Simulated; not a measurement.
# ScB2: stress in a strained cell, part 2 of 2

ScB2 is deformed so: equal xx and yy strain of -2 %. What stress and forces result, by LAPW, PAW and all-electron datasets made for the crystal?

DFT PBEsol; a database cell (COD). «Crystal datasets» are all-electron PAW datasets made for this crystal.

## Step 5: Datasets made for this crystal

Input file input.yaml:

```yaml
crystal:
  lattice:
    - [3.0869999907, 0.0, 0.0]
    - [-1.5434999954, 2.6734204134, 0.0]
    - [0.0, 0.0, 3.52]
  atoms:
    - { symbol: Sc, position: [0.0, 0.0, 0.0] }
    - { symbol: B, position: [0.3333333333, 0.6666666667, 0.5] }
    - { symbol: B, position: [0.6666666667, 0.3333333333, 0.5] }
kpoints:
  mp_grid: { grid: [12, 12, 9] }
scf:
  occupations: { method: fermi_dirac, width: 0.03 }
hamiltonian:
  xc: pbesol
  pseudopotentials: { kind: all_electron, datasets: crystal }
output:
  forces: true
  stress: true
  eigenvalues: true
  efg: { contact_densities: true }
```

Command:

```sh
dft run input.yaml --threads 1 --pin off --max-ram 4096MiB --backend cpu --events-out ev --progress --plain --runs-dir out
```

What it wrote:

```text
hamiltonian.pseudopotentials.datasets: crystal makes datasets for this crystal and solves the spheres of its atoms anew in each pass: cutoff 320.0 eV, the density's 1280.0 eV; for an error of 0.50 meV an atom under PBE, 1.5 meV for the cell; an energy difference from a run of another recipe may be off by several times the error for the cell, under r2SCAN by more, where some 0.1 meV an atom stays at smaller errors; B in spheres of 0.889 Å, 3 of its electrons in bands; Sc in spheres of 1.376 Å, 11 of its electrons in bands
Engine: dft
Pseudopotentials: kind: all_electron
Pseudopotential: Sc, paw, valence charge 11, recommended cutoff 320 eV (normal), Koelling and Harmon's equation, gaussian nucleus
Pseudopotential: B, paw, valence charge 3, recommended cutoff 320 eV (normal), Koelling and Harmon's equation, gaussian nucleus
Functional definition: PBEsol
  exchange = pbesol_x
  correlation = pbesol_c
Crystal: 3 atoms, lattice volume = 29.050 Å³
Basis set: ecut = 320 eV, 365 PW (Γ), exchange–correlation on 40×40×48 points (8 copies of the dense FFT grid, shifted against one another)
Bands: 13, of which v1, the nominal top of the filled ones, is band 9 counted from 1 (8 counted from 0)
Symmetry: 24 space group operations
Space group: P6/mmm (ITA 191), of the structure as read, at distance tolerance 3.1e-5 Å
k-points: 95 of 1296
Non-local potential: Sc, projectors of the file, l = 0: 2, l = 1: 2, l = 2: 2
Non-local potential: B, projectors of the file, l = 0: 1, l = 1: 1
PAW form: soft (Blöchl's): semilocal exchange-correlation on the pseudo side does not see the compensation charge
PAW one-centre angular grid: Sc, 590 points (default); XC on its mesh's 1957 points in the sphere
PAW one-centre angular grid: B, 110 points (default); XC on its mesh's 1937 points in the sphere
Initial density: superposition of atomic densities (neutral atoms: chi_scale 0, normalization atom)
Initial wavefunctions: pseudopotential atomic-orbital guess
Functional: x = pbesol(κ = 0.804, μ = 0.12345679012345678), c = pbesol(β = 0.046)
iter 1 solved again at ethr=2.53e-2 eV; its pass at ethr=1.00e-1 eV (dr2=4.30e0 eV) is discarded
SCF iter   1: F=—  HF=-22120.678185 eV  |F-HF|=—  |Δ(HF+E_count)|=         —  Δρ=9.06e-2  dr2=4.43e0  ethr=2.53e-2  ⟨swp⟩=2.0  Hψ=6733  notcnv=0
preconditioner: auto → none  [insulator: Δε(μ)=0.071 eV  Ē_g=17.983 eV  σ=0.030 eV  W_gap=0.52  n_scr=8 (ndim 8)  ℏωp=26.7 eV  f_vac=0.000  D(μ)=0.41/eV (n_scr^D=0)  ε∞_Penn≈3.2]
SCF iter   2: F=—  HF=-22119.929356 eV  |F-HF|=—  |Δ(HF+E_count)|=   7.49e-1  Δρ=5.03e-2  dr2=1.28e0  ethr=2.53e-2  ⟨swp⟩=4.1  Hψ=3745  notcnv=0  defer=2
SCF iter   3: F=—  HF=-22119.679776 eV  |F-HF|=—  |Δ(HF+E_count)|=   2.50e-1  Δρ=1.87e-2  dr2=1.39e-1  ethr=7.53e-3  ⟨swp⟩=4.1  Hψ=3421  notcnv=0
iter 4 solved again at ethr=1.33e-5 eV; its pass at ethr=8.17e-4 eV (dr2=2.27e-3 eV) is discarded
SCF iter   4: F=—  HF=-22119.688094 eV  |F-HF|=—  |Δ(HF+E_count)|=   8.32e-3  Δρ=4.42e-3  dr2=2.25e-3  ethr=1.33e-5  ⟨swp⟩=2.7  Hψ=6967  notcnv=0  defer=1
SCF iter   5: F=—  HF=-22119.693154 eV  |F-HF|=—  |Δ(HF+E_count)|=   5.06e-3  Δρ=1.45e-3  dr2=6.11e-4  ethr=1.33e-5  ⟨swp⟩=3.0  Hψ=2352  notcnv=0
SCF iter   6: F=—  HF=-22119.695093 eV  |F-HF|=—  |Δ(HF+E_count)|=   1.94e-3  Δρ=2.96e-4  dr2=1.61e-5  ethr=3.59e-6  ⟨swp⟩=2.8  Hψ=3181  notcnv=0
SCF iter   7: F=—  HF=-22119.695034 eV  |F-HF|=—  |Δ(HF+E_count)|=   5.96e-5  Δρ=1.14e-4  dr2=4.72e-6  ethr=9.48e-8  ⟨swp⟩=3.2  Hψ=2440  notcnv=0
SCF iter   8: F=-22119.695033 eV  HF=-22119.695033 eV  |F-HF|=9.24e-9  |Δ(HF+E_count)|=   3.65e-7  Δρ=9.03e-6  dr2=2.62e-8  ethr=2.78e-8  ⟨swp⟩=3.1  Hψ=2224  notcnv=0
SCF 1 converged in 8 iterations: F = -22119.695031 eV  dr2 = 2.62e-8
  Residual-converged pass: ⟨swp⟩=4.8  Hψ=3726  notcnv=0  max |occ|·‖R‖ = 6.3e-6 eV (tolerance 6.5e-6 eV)  dr2=1.84e-8  dr2_onsite=8.46e-9  max |Δocc| = 1.0e-8
SCF converged after 8 iterations
Free energy (F): -22119.695031 eV
Harris-Foulkes:  -22119.695031 eV  (|F-HF|=9.24e-9)
Internal energy: -22119.693620 eV  (E = F + TS)
E sigma→0 (E₀):  -22119.694325 eV
Entropy (-TS):   -0.001411 eV (-0.470 meV/atom)
Past the cutoff: the bands carry plane waves up to 1.75 times it, of which those up to 1.5 times it add -0.000351 eV an atom, each by itself; the spheres take 0.000207 eV an atom off the energy for waves past 1.75 times it
By the cutoff:   a pressure is off by up to 0.008 GPa (1.2 times the spheres' own share and the shells' term, over an atom's volume, and 0.004 GPa: a bound that held against runs at twice the plane waves)
Past the cutoffs: a stress includes 0.0017 GPa for waves and charges beyond them, in addition to the slope of what the spheres take
In the spheres:  the bands' charges fall short by 3.2e-7 e at most (sound up to 1e-3)
Fermi energy:    12.890753 eV
--- Per-component energies (eV) ---
  The terms above E_closure are by the made datasets' own strengths, without shells solved beside the bands.
--- Forces (eV/Å), atoms counted from 1 ---
  atom   1  Sc     0.00000000    -0.00000000     0.00000000
  atom   2  B      0.00000000    -0.00000000     0.00000000
  atom   3  B     -0.00000000     0.00000000     0.00000000
  max |Σ_I F_I| component: 5.55e-17 eV/Å
--- Stress (GPa, compression-positive) ---
        6.569199      -0.000000      -0.000000
       -0.000000       6.569199       0.000000
       -0.000000       0.000000      -2.213543
  P = ⅓ Tr σ = 3.6416 GPa (36.416 kbar)
--- PAW observables at the nuclei: V_zz in 10²¹ V/m², potentials from the cell's mean, atoms counted from 1 ---
  atom   1  Sc V_zz =    +1.392036   η = 0.0000   by run symmetry: allowed
            electrostatic potential = -2371.782845 V   contact ρ = 48471.312001 e/Å³
  atom   2  B  V_zz =    +0.671246   η = 0.0000   by run symmetry: allowed
            electrostatic potential = -328.988253 V   contact ρ = 481.672322 e/Å³
  atom   3  B  V_zz =    +0.671246   η = 0.0000   by run symmetry: allowed
            electrostatic potential = -328.988253 V   contact ρ = 481.672322 e/Å³
--- Band table (eV; the first three rows and the last of 95) ---
  k-point 0: bands = ["-35.0158", "-13.8563", "-13.4869", "-13.4869", "1.1485", "11.1862", "12.1292", "12.1292", "12.3388", "17.1670", "17.1670"]
  k-point 1: bands = ["-35.0144", "-13.8804", "-13.4854", "-13.4854", "1.2903", "10.2668", "12.2316", "12.2316", "13.1910", "16.7291", "16.7291"]
  k-point 2: bands = ["-35.0110", "-13.9410", "-13.4815", "-13.4815", "1.6832", "8.9750", "12.5282", "12.5282", "14.3110", "16.0068", "16.0068"]
  k-point 94: bands = ["-34.9052", "-13.8862", "-13.8862", "-13.8751", "5.8043", "5.8043", "8.5518", "11.4264", "11.4264", "17.5281", "18.7782"]
```

Run time: 9.6 s. Hardware: 1 thread of Arm Neoverse V1, shared host; peak memory 0.45 GiB.

Result: pressure 3.64 GPa; no gap; Vzz Sc1 1.39 (η = 0.00), B2 0.67 (η = 0.00) (10²¹ V/m²).

## Step 6: Side by side

Stress (GPa, compression positive):

| method | xx | yy | zz | yz | xz | xy |
| --- | --- | --- | --- | --- | --- | --- |
| LAPW | 6.57 | 6.57 | -2.21 | 0.00 | 0.00 | 0.00 |
| PAW | 6.60 | 6.60 | -2.26 | 0.00 | 0.00 | 0.00 |
| crystal datasets | 6.57 | 6.57 | -2.21 | 0.00 | 0.00 | 0.00 |

| method | pressure (GPa) | Vzz Sc1 (10²¹ V/m²) | Vzz B2 (10²¹ V/m²) | SCF cycles, by the record's count |
| --- | --- | --- | --- | --- |
| LAPW | 3.64 | – | – | 8 |
| PAW | 3.65 | 1.40 | 0.65 | 6 |
| crystal datasets | 3.64 | 1.39 | 0.67 | 8 |

## Step 7: Results

The summary covers parts 1 to 2.

| quantity | value |
| --- | --- |
| pressure | LAPW 3.64, PAW 3.65, crystal datasets 3.64 GPa |
| largest shear or deviatoric stress (LAPW) | 5.86 GPa |

The largest part of the stress beyond the pressure is 5.86 GPa in size, in the zz component; the atoms are carried along and not relaxed. No run of the undeformed cell stands beside it, so pressure and stress hold what the given cell had before the change, as far as its symmetry allows. PAW: stress within 0.05 GPa of LAPW. Crystal datasets: stress within 0.01 GPa of LAPW.
